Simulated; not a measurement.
# CH₄FNOSi: one molecule under many settings

How do the results and run time of CH₄FNOSi respond when the settings are drawn wide?

Computed with an electronic-structure code, Gaussian basis. Level: the settings change from run to run.

**1. The relaxed structure**

An earlier PBE0-D4 in a triple-zeta def2 set relaxation fixed the geometry.

SMILES `N[Si]1(F)CO1`, 9 atoms, charge 0, spin multiplicity 1.

Atoms are counted from 1 here; the program's logs count them from 0.

Bond lengths: N1–Si2 1.676 Å, N1–H6 1.004 Å, N1–H7 1.004 Å, Si2–F3 1.585 Å, Si2–C4 1.788 Å, Si2–O5 1.625 Å, C4–O5 1.527 Å, C4–H8 1.088 Å, C4–H9 1.088 Å. Angles: Si2–N1–H6 123.0°, Si2–N1–H7 122.8°, H6–N1–H7 114.0°, N1–Si2–F3 105.9°, N1–Si2–C4 130.4°, N1–Si2–O5 119.4°, F3–Si2–C4 119.8°, F3–Si2–O5 119.7°, C4–Si2–O5 52.9°, Si2–C4–O5 58.1°, Si2–C4–H8 122.7°, Si2–C4–H9 123.7°, O5–C4–H8 111.5°, O5–C4–H9 111.3°, H8–C4–H9 112.7°, Si2–O5–C4 69.0°.

**2. B3LYP5/ANO-RCC-VTZP**

in.yaml

```yaml
crystal:
  periodic: [false, false, false]
  atoms:
    - {symbol: N, position_ang: [0.705098, 1.175196, -0.959422]}
    - {symbol: Si, position_ang: [0.282140, -0.293784, -0.272977]}
    - {symbol: F, position_ang: [1.407582, -1.318453, -0.715455]}
    - {symbol: C, position_ang: [-0.738622, -0.656616, 1.149139]}
    - {symbol: O, position_ang: [-1.275087, -0.758118, -0.276496]}
    - {symbol: H, position_ang: [0.094675, 1.972809, -0.965739]}
    - {symbol: H, position_ang: [1.617322, 1.356215, -1.338995]}
    - {symbol: H, position_ang: [-0.733980, -1.625681, 1.643892]}
    - {symbol: H, position_ang: [-1.270527, 0.102230, 1.718953]}
basis:
  gaussian: {orbitals: ANO-RCC-VTZP}
hamiltonian: {xc: {name: B3LYP5}}
```

Command:

```sh
> dft run in.yaml --threads 2 --pin off --events-out ev --progress --plain --max-ram 4352MiB
```

Output:

```text
Functional definition: B3LYP5
  name "B3LYP5"
  cite "Stephens, Devlin, Chabalowski & Frisch, J. Phys. Chem. 98, 11623 (1994) doi:10.1021/j100096a001"
  cite "Becke, Phys. Rev. A 38, 3098 (1988) doi:10.1103/PhysRevA.38.3098"
  cite "Lee, Yang & Parr, Phys. Rev. B 37, 785 (1988) doi:10.1103/PhysRevB.37.785"
  cite "Vosko, Wilk & Nusair, Can. J. Phys. 58, 1200 (1980) doi:10.1139/p80-159"
  parameter a0 = 0.2
  parameter ax = 0.72
  parameter ac = 0.81
  exchange = (1 - a0 - ax)*slater_x + ax*b88_x + a0*exact_x
  correlation = (1 - ac)*vwn5_c + ac*lyp_c
1461 factors; their error is unknown
mean field evaluation 1: about -15243.9276 eV, gradient 8.6e1 eV
mean field evaluation 2: about -15225.5375 eV, gradient 1.3e2 eV
mean field evaluation 4: about -15256.9916 eV, gradient 8.6e0 eV
mean field evaluation 8: about -15257.1157 eV, gradient 1.2e-1 eV
mean field evaluation 16: about -15257.1794 eV, gradient 1.2e-4 eV
mean field -15257.17943177 eV, -560.6910024299 hartree, gradient 1.4e-5 eV, S^2 0.000000; 0 other end points of the search recorded, 0 dependent functions left out
reference -15257.17974344 eV, -560.6910138836 hartree; 24, 24 occupied and 186, 186 virtual orbitals, 1461 factors
Total energy: -15257.17974344 eV, -560.6910138836 hartree
Relativity: scalar
```

Run time: 3.9 s. Hardware: 2 threads of Intel Xeon 6975P-C, shared host; peak memory 0.48 GiB.

**3. wB97X/def2-TZVP**

Set apart from the defaults: multiplicity 3, coordinates scaled by 1.25.

in.yaml

```yaml
crystal:
  periodic: [false, false, false]
  atoms:
    - {symbol: N, position_ang: [0.881372, 1.468996, -1.199278]}
    - {symbol: Si, position_ang: [0.352675, -0.367230, -0.341222]}
    - {symbol: F, position_ang: [1.759478, -1.648066, -0.894319]}
    - {symbol: C, position_ang: [-0.923278, -0.820770, 1.436424]}
    - {symbol: O, position_ang: [-1.593859, -0.947647, -0.345620]}
    - {symbol: H, position_ang: [0.118344, 2.466011, -1.207173]}
    - {symbol: H, position_ang: [2.021653, 1.695269, -1.673744]}
    - {symbol: H, position_ang: [-0.917475, -2.032101, 2.054865]}
    - {symbol: H, position_ang: [-1.588159, 0.127787, 2.148691]}
basis:
  gaussian: {orbitals: def2-TZVP}
magnetization: {spin_polarized: true, initial_magnetization: 2}
hamiltonian: {xc: {name: wB97X}}
```

Same command.

Output:

```text
Functional definition: wB97X
  name "wB97X"
  cite "Chai & Head-Gordon, J. Chem. Phys. 128, 084106 (2008) doi:10.1063/1.2834918"
  cite "Becke, J. Chem. Phys. 107, 8554 (1997) doi:10.1063/1.475007"
  parameter omega = 0.3/bohr
  parameter cx = 0.157706
  parameter cx1 = 0.726479
  parameter cx2 = 1.04760
  parameter cx3 = -5.70635
  parameter cx4 = 13.2794
  parameter css1 = -4.33879
  parameter css2 = 18.2308
  parameter css3 = -31.7430
  parameter css4 = 17.2901
  parameter cos1 = 2.37031
  parameter cos2 = -11.3995
  parameter cos3 = 6.58405
  parameter cos4 = -3.78132
  # The coefficients of nought are those of the uniform gas.
  exchange = spin_sum(e_x_unif_sr(omega)*poly(b97_u_x, 1 - cx, cx1, cx2, cx3, cx4)) + cx*exact_x_sr(omega)
      + exact_x_lr(omega)
  correlation = spin_sum(e_c_pw_same_spin*poly(b97_u_same, 1, css1, css2, css3, css4))
      + integral(e_c_pw_opposite_spin*poly(b97_u_opposite, 1, cos1, cos2, cos3, cos4))
1070 factors; their error is unknown
259 factors; integrals over basis functions are off by at most 1.7e-5 eV
mean field evaluation 1: about -15215.8688 eV, gradient 4.9e1 eV
mean field evaluation 2: about -15197.8624 eV, gradient 8.5e1 eV
mean field evaluation 4: about -15225.1168 eV, gradient 6.8e0 eV
mean field evaluation 8: about -15225.3550 eV, gradient 4.0e-1 eV
mean field evaluation 16: about -15225.4070 eV, gradient 7.8e-2 eV
mean field evaluation 32: about -15225.4078 eV, gradient 4.3e-4 eV
mean field -15225.40779557 eV, -559.5234163350 hartree, gradient 4.2e-5 eV, S^2 2.038439; 4 other end points of the search recorded, 0 dependent functions left out
reference -15225.40776264 eV, -559.5234151248 hartree; 25, 23 occupied and 160, 162 virtual orbitals, 1070 factors
Total energy: -15225.40776264 eV, -559.5234151248 hartree
```

It took 23 s on 2 threads of Intel Xeon 6975P-C, shared host; peak memory 0.86 GiB.

⟨S²⟩ 2.038.

**4. B97/aug-pcseg-2**

This run has atoms shaken by 0.03 Å, density fitting with cc-pVTZ-jkfit.

in.yaml

```yaml
crystal:
  periodic: [false, false, false]
  atoms:
    - {symbol: N, position_ang: [0.727912, 1.180105, -0.932703]}
    - {symbol: Si, position_ang: [0.300590, -0.278243, -0.282874]}
    - {symbol: F, position_ang: [1.410216, -1.292776, -0.701584]}
    - {symbol: C, position_ang: [-0.679571, -0.625589, 1.148948]}
    - {symbol: O, position_ang: [-1.257660, -0.737636, -0.295399]}
    - {symbol: H, position_ang: [0.113289, 1.940055, -0.948154]}
    - {symbol: H, position_ang: [1.585034, 1.384030, -1.360075]}
    - {symbol: H, position_ang: [-0.745987, -1.687398, 1.594917]}
    - {symbol: H, position_ang: [-1.268169, 0.146449, 1.734558]}
basis:
  gaussian: {orbitals: aug-pcseg-2, fitting: {mean_field: cc-pVTZ-jkfit}}
hamiltonian: {xc: {name: B97}}
```

Launched as before.

Output:

```text
Functional definition: B97
  name "B97"
  cite "Becke, J. Chem. Phys. 107, 8554 (1997) doi:10.1063/1.475007"
  parameter cx = 0.1943
  parameter cx0 = 0.8094
  parameter cx1 = 0.5073
  parameter cx2 = 0.7481
  parameter css0 = 0.1737
  parameter css1 = 2.3487
  parameter css2 = -2.4868
  parameter cos0 = 0.9454
  parameter cos1 = 0.7471
  parameter cos2 = -4.5961
  exchange = spin_sum(e_x_unif_s*poly(b97_u_x, cx0, cx1, cx2)) + cx*exact_x
  correlation = spin_sum(e_c_pw_same_spin*poly(b97_u_same, css0, css1, css2))
      + integral(e_c_pw_opposite_spin*poly(b97_u_opposite, cos0, cos1, cos2))
557 factors; integrals over basis functions are off by at most 8.2e-1 eV
mean field evaluation 1: about -15223.1226 eV, gradient 8.4e1 eV
mean field evaluation 2: about -15206.9418 eV, gradient 1.2e2 eV
mean field evaluation 4: about -15235.8171 eV, gradient 8.3e0 eV
mean field evaluation 8: about -15235.9383 eV, gradient 1.4e-1 eV
mean field evaluation 16: about -15235.9383 eV, gradient 3.9e-5 eV
mean field -15235.93831516 eV, -559.9104057921 hartree, gradient 3.9e-5 eV, S^2 0.000000; 0 other end points of the search recorded, 0 dependent functions left out
reference -15235.93835920 eV, -559.9104074107 hartree; 24, 24 occupied and 302, 302 virtual orbitals, 557 factors
Total energy: -15235.93835920 eV, -559.9104074107 hartree
```

Run time: 6.5 s. Hardware: 2 threads of Intel Xeon 6975P-C, shared host; peak memory 0.6 GiB.

**5. wPBEh/6-31G***

Set apart from the defaults: unrestricted orbitals.

in.yaml

```yaml
crystal:
  periodic: [false, false, false]
  atoms:
    - {symbol: N, position_ang: [0.705098, 1.175196, -0.959422]}
    - {symbol: Si, position_ang: [0.282140, -0.293784, -0.272977]}
    - {symbol: F, position_ang: [1.407582, -1.318453, -0.715455]}
    - {symbol: C, position_ang: [-0.738622, -0.656616, 1.149139]}
    - {symbol: O, position_ang: [-1.275087, -0.758118, -0.276496]}
    - {symbol: H, position_ang: [0.094675, 1.972809, -0.965739]}
    - {symbol: H, position_ang: [1.617322, 1.356215, -1.338995]}
    - {symbol: H, position_ang: [-0.733980, -1.625681, 1.643892]}
    - {symbol: H, position_ang: [-1.270527, 0.102230, 1.718953]}
basis:
  gaussian: {orbitals: "6-31G*"}
magnetization: {spin_polarized: true, initial_magnetization: 0}
hamiltonian: {xc: {name: wPBEh}}
```

Same command.

Output:

```text
Functional definition: wPBEh
  name "wPBEh"
  cite "Heyd, Scuseria & Ernzerhof, J. Chem. Phys. 118, 8207 (2003) doi:10.1063/1.1564060"
  cite "Krukau, Vydrov, Izmaylov & Scuseria, J. Chem. Phys. 125, 224106 (2006) doi:10.1063/1.2404663"
  cite "Heyd & Scuseria, J. Chem. Phys. 120, 7274 (2004) doi:10.1063/1.1668634"
  cite "Ernzerhof & Perdew, J. Chem. Phys. 109, 3313 (1998) doi:10.1063/1.476928"
  cite "Perdew, Burke & Ernzerhof, Phys. Rev. Lett. 77, 3865 (1996) doi:10.1103/PhysRevLett.77.3865"
  parent pbe
  parameter a = 0.25
  parameter omega = 0.11/bohr
  exchange = wpbe_x - a*pbe_x_sr(omega) + a*exact_x_sr(omega)
  correlation = pbe_c
824 factors; integrals over basis functions are off by at most 9.0e-4 eV
105 factors; integrals over basis functions are off by at most 2.3e-7 eV
mean field evaluation 1: about -15215.9361 eV, gradient 4.9e1 eV
mean field evaluation 2: about -15206.8672 eV, gradient 6.8e1 eV
mean field evaluation 4: about -15224.6743 eV, gradient 2.7e0 eV
mean field evaluation 8: about -15224.9688 eV, gradient 3.6e-1 eV
mean field evaluation 16: about -15224.9693 eV, gradient 1.8e-5 eV
mean field -15224.96932292 eV, -559.5073027623 hartree, gradient 1.9e-5 eV, S^2 0.000000; 0 other end points of the search recorded, 0 dependent functions left out
reference -15224.96935368 eV, -559.5073038929 hartree; 24, 24 occupied and 63, 63 virtual orbitals, 824 factors
Total energy: -15224.96935368 eV, -559.5073038929 hartree
```

Wall time 1.5 s (2 threads of Intel Xeon 6975P-C, shared host).

⟨S²⟩ 0.000.

**6. SPW92/STO-3G**

Set apart from the defaults: charge -1, multiplicity 2, restricted open-shell orbitals, coordinates scaled by 0.92.

in.yaml

```yaml
crystal:
  periodic: [false, false, false]
  atoms:
    - {symbol: N, position_ang: [0.648690, 1.081181, -0.882668]}
    - {symbol: Si, position_ang: [0.259569, -0.270282, -0.251139]}
    - {symbol: F, position_ang: [1.294976, -1.212977, -0.658219]}
    - {symbol: C, position_ang: [-0.679533, -0.604087, 1.057208]}
    - {symbol: O, position_ang: [-1.173080, -0.697468, -0.254376]}
    - {symbol: H, position_ang: [0.087101, 1.814984, -0.888480]}
    - {symbol: H, position_ang: [1.487936, 1.247718, -1.231876]}
    - {symbol: H, position_ang: [-0.675261, -1.495627, 1.512381]}
    - {symbol: H, position_ang: [-1.168885, 0.094051, 1.581437]}
basis:
  gaussian: {orbitals: STO-3G}
total_charge: -1
magnetization: {spin_polarized: false, initial_magnetization: 1}
hamiltonian: {xc: {name: SPW92}}
output: {forces: true}
```

Same command.

Output:

```text
Functional definition: SPW92
  name "SPW92"
  cite "Dirac, Proc. Camb. Phil. Soc. 26, 376 (1930) doi:10.1017/S0305004100016108"
  cite "Slater, Phys. Rev. 81, 385 (1951) doi:10.1103/PhysRev.81.385"
  cite "Perdew & Wang, Phys. Rev. B 45, 13244 (1992) doi:10.1103/PhysRevB.45.13244"
  exchange = slater_x
  correlation = pw_c
443 factors; integrals over basis functions are off by at most 2.5e-5 eV
mean field evaluation 1: about -14936.6787 eV, gradient 2.3e1 eV
mean field evaluation 2: about -14936.6437 eV, gradient 2.3e1 eV
mean field evaluation 4: about -14938.3269 eV, gradient 1.2e1 eV
mean field evaluation 8: about -14938.8565 eV, gradient 2.1e-1 eV
mean field evaluation 16: about -14938.8541 eV, gradient 9.7e-6 eV
mean field -14938.85405070 eV, -548.9927604443 hartree, gradient 1.2e-5 eV, S^2 0.750000; 1 other end points of the search recorded, 0 dependent functions left out
the calculation of the forces begins
reference -14938.85406844 eV, -548.9927610963 hartree; 25, 24 occupied and 8, 9 virtual orbitals, 443 factors
Total energy: -14938.85406844 eV, -548.9927610963 hartree
Atom 0 at     0.648690     1.081181    -0.882668 Å, force    -0.471022     2.399378    -3.040108 eV/Å
Atom 1 at     0.259569    -0.270282    -0.251139 Å, force     6.495654     3.236524     3.927028 eV/Å
Atom 2 at     1.294976    -1.212977    -0.658219 Å, force     8.409357    -9.031291    -5.254899 eV/Å
Atom 3 at    -0.679533    -0.604087     1.057208 Å, force    -2.899107    -1.148677     9.316124 eV/Å
Atom 4 at    -1.173080    -0.697468    -0.254376 Å, force   -11.192766    -3.130497    -6.911366 eV/Å
Atom 5 at     0.087101     1.814984    -0.888480 Å, force    -4.937697     7.064200    -0.462695 eV/Å
Atom 6 at     1.487936     1.247718    -1.231876 Å, force     7.377065     1.735105    -3.199253 eV/Å
Atom 7 at    -0.675261    -1.495627     1.512381 Å, force    -0.278087    -4.355737     2.649526 eV/Å
Atom 8 at    -1.168885     0.094051     1.581437 Å, force    -2.503397     3.230996     2.975642 eV/Å
Dipole moment:     0.335313     0.211206    -0.441523 e Å
```

Run time: 0.5 s. Hardware: 2 threads of Intel Xeon 6975P-C, shared host.

Largest force 13.522 eV/Å.

(Continued in part 2 of 2.)
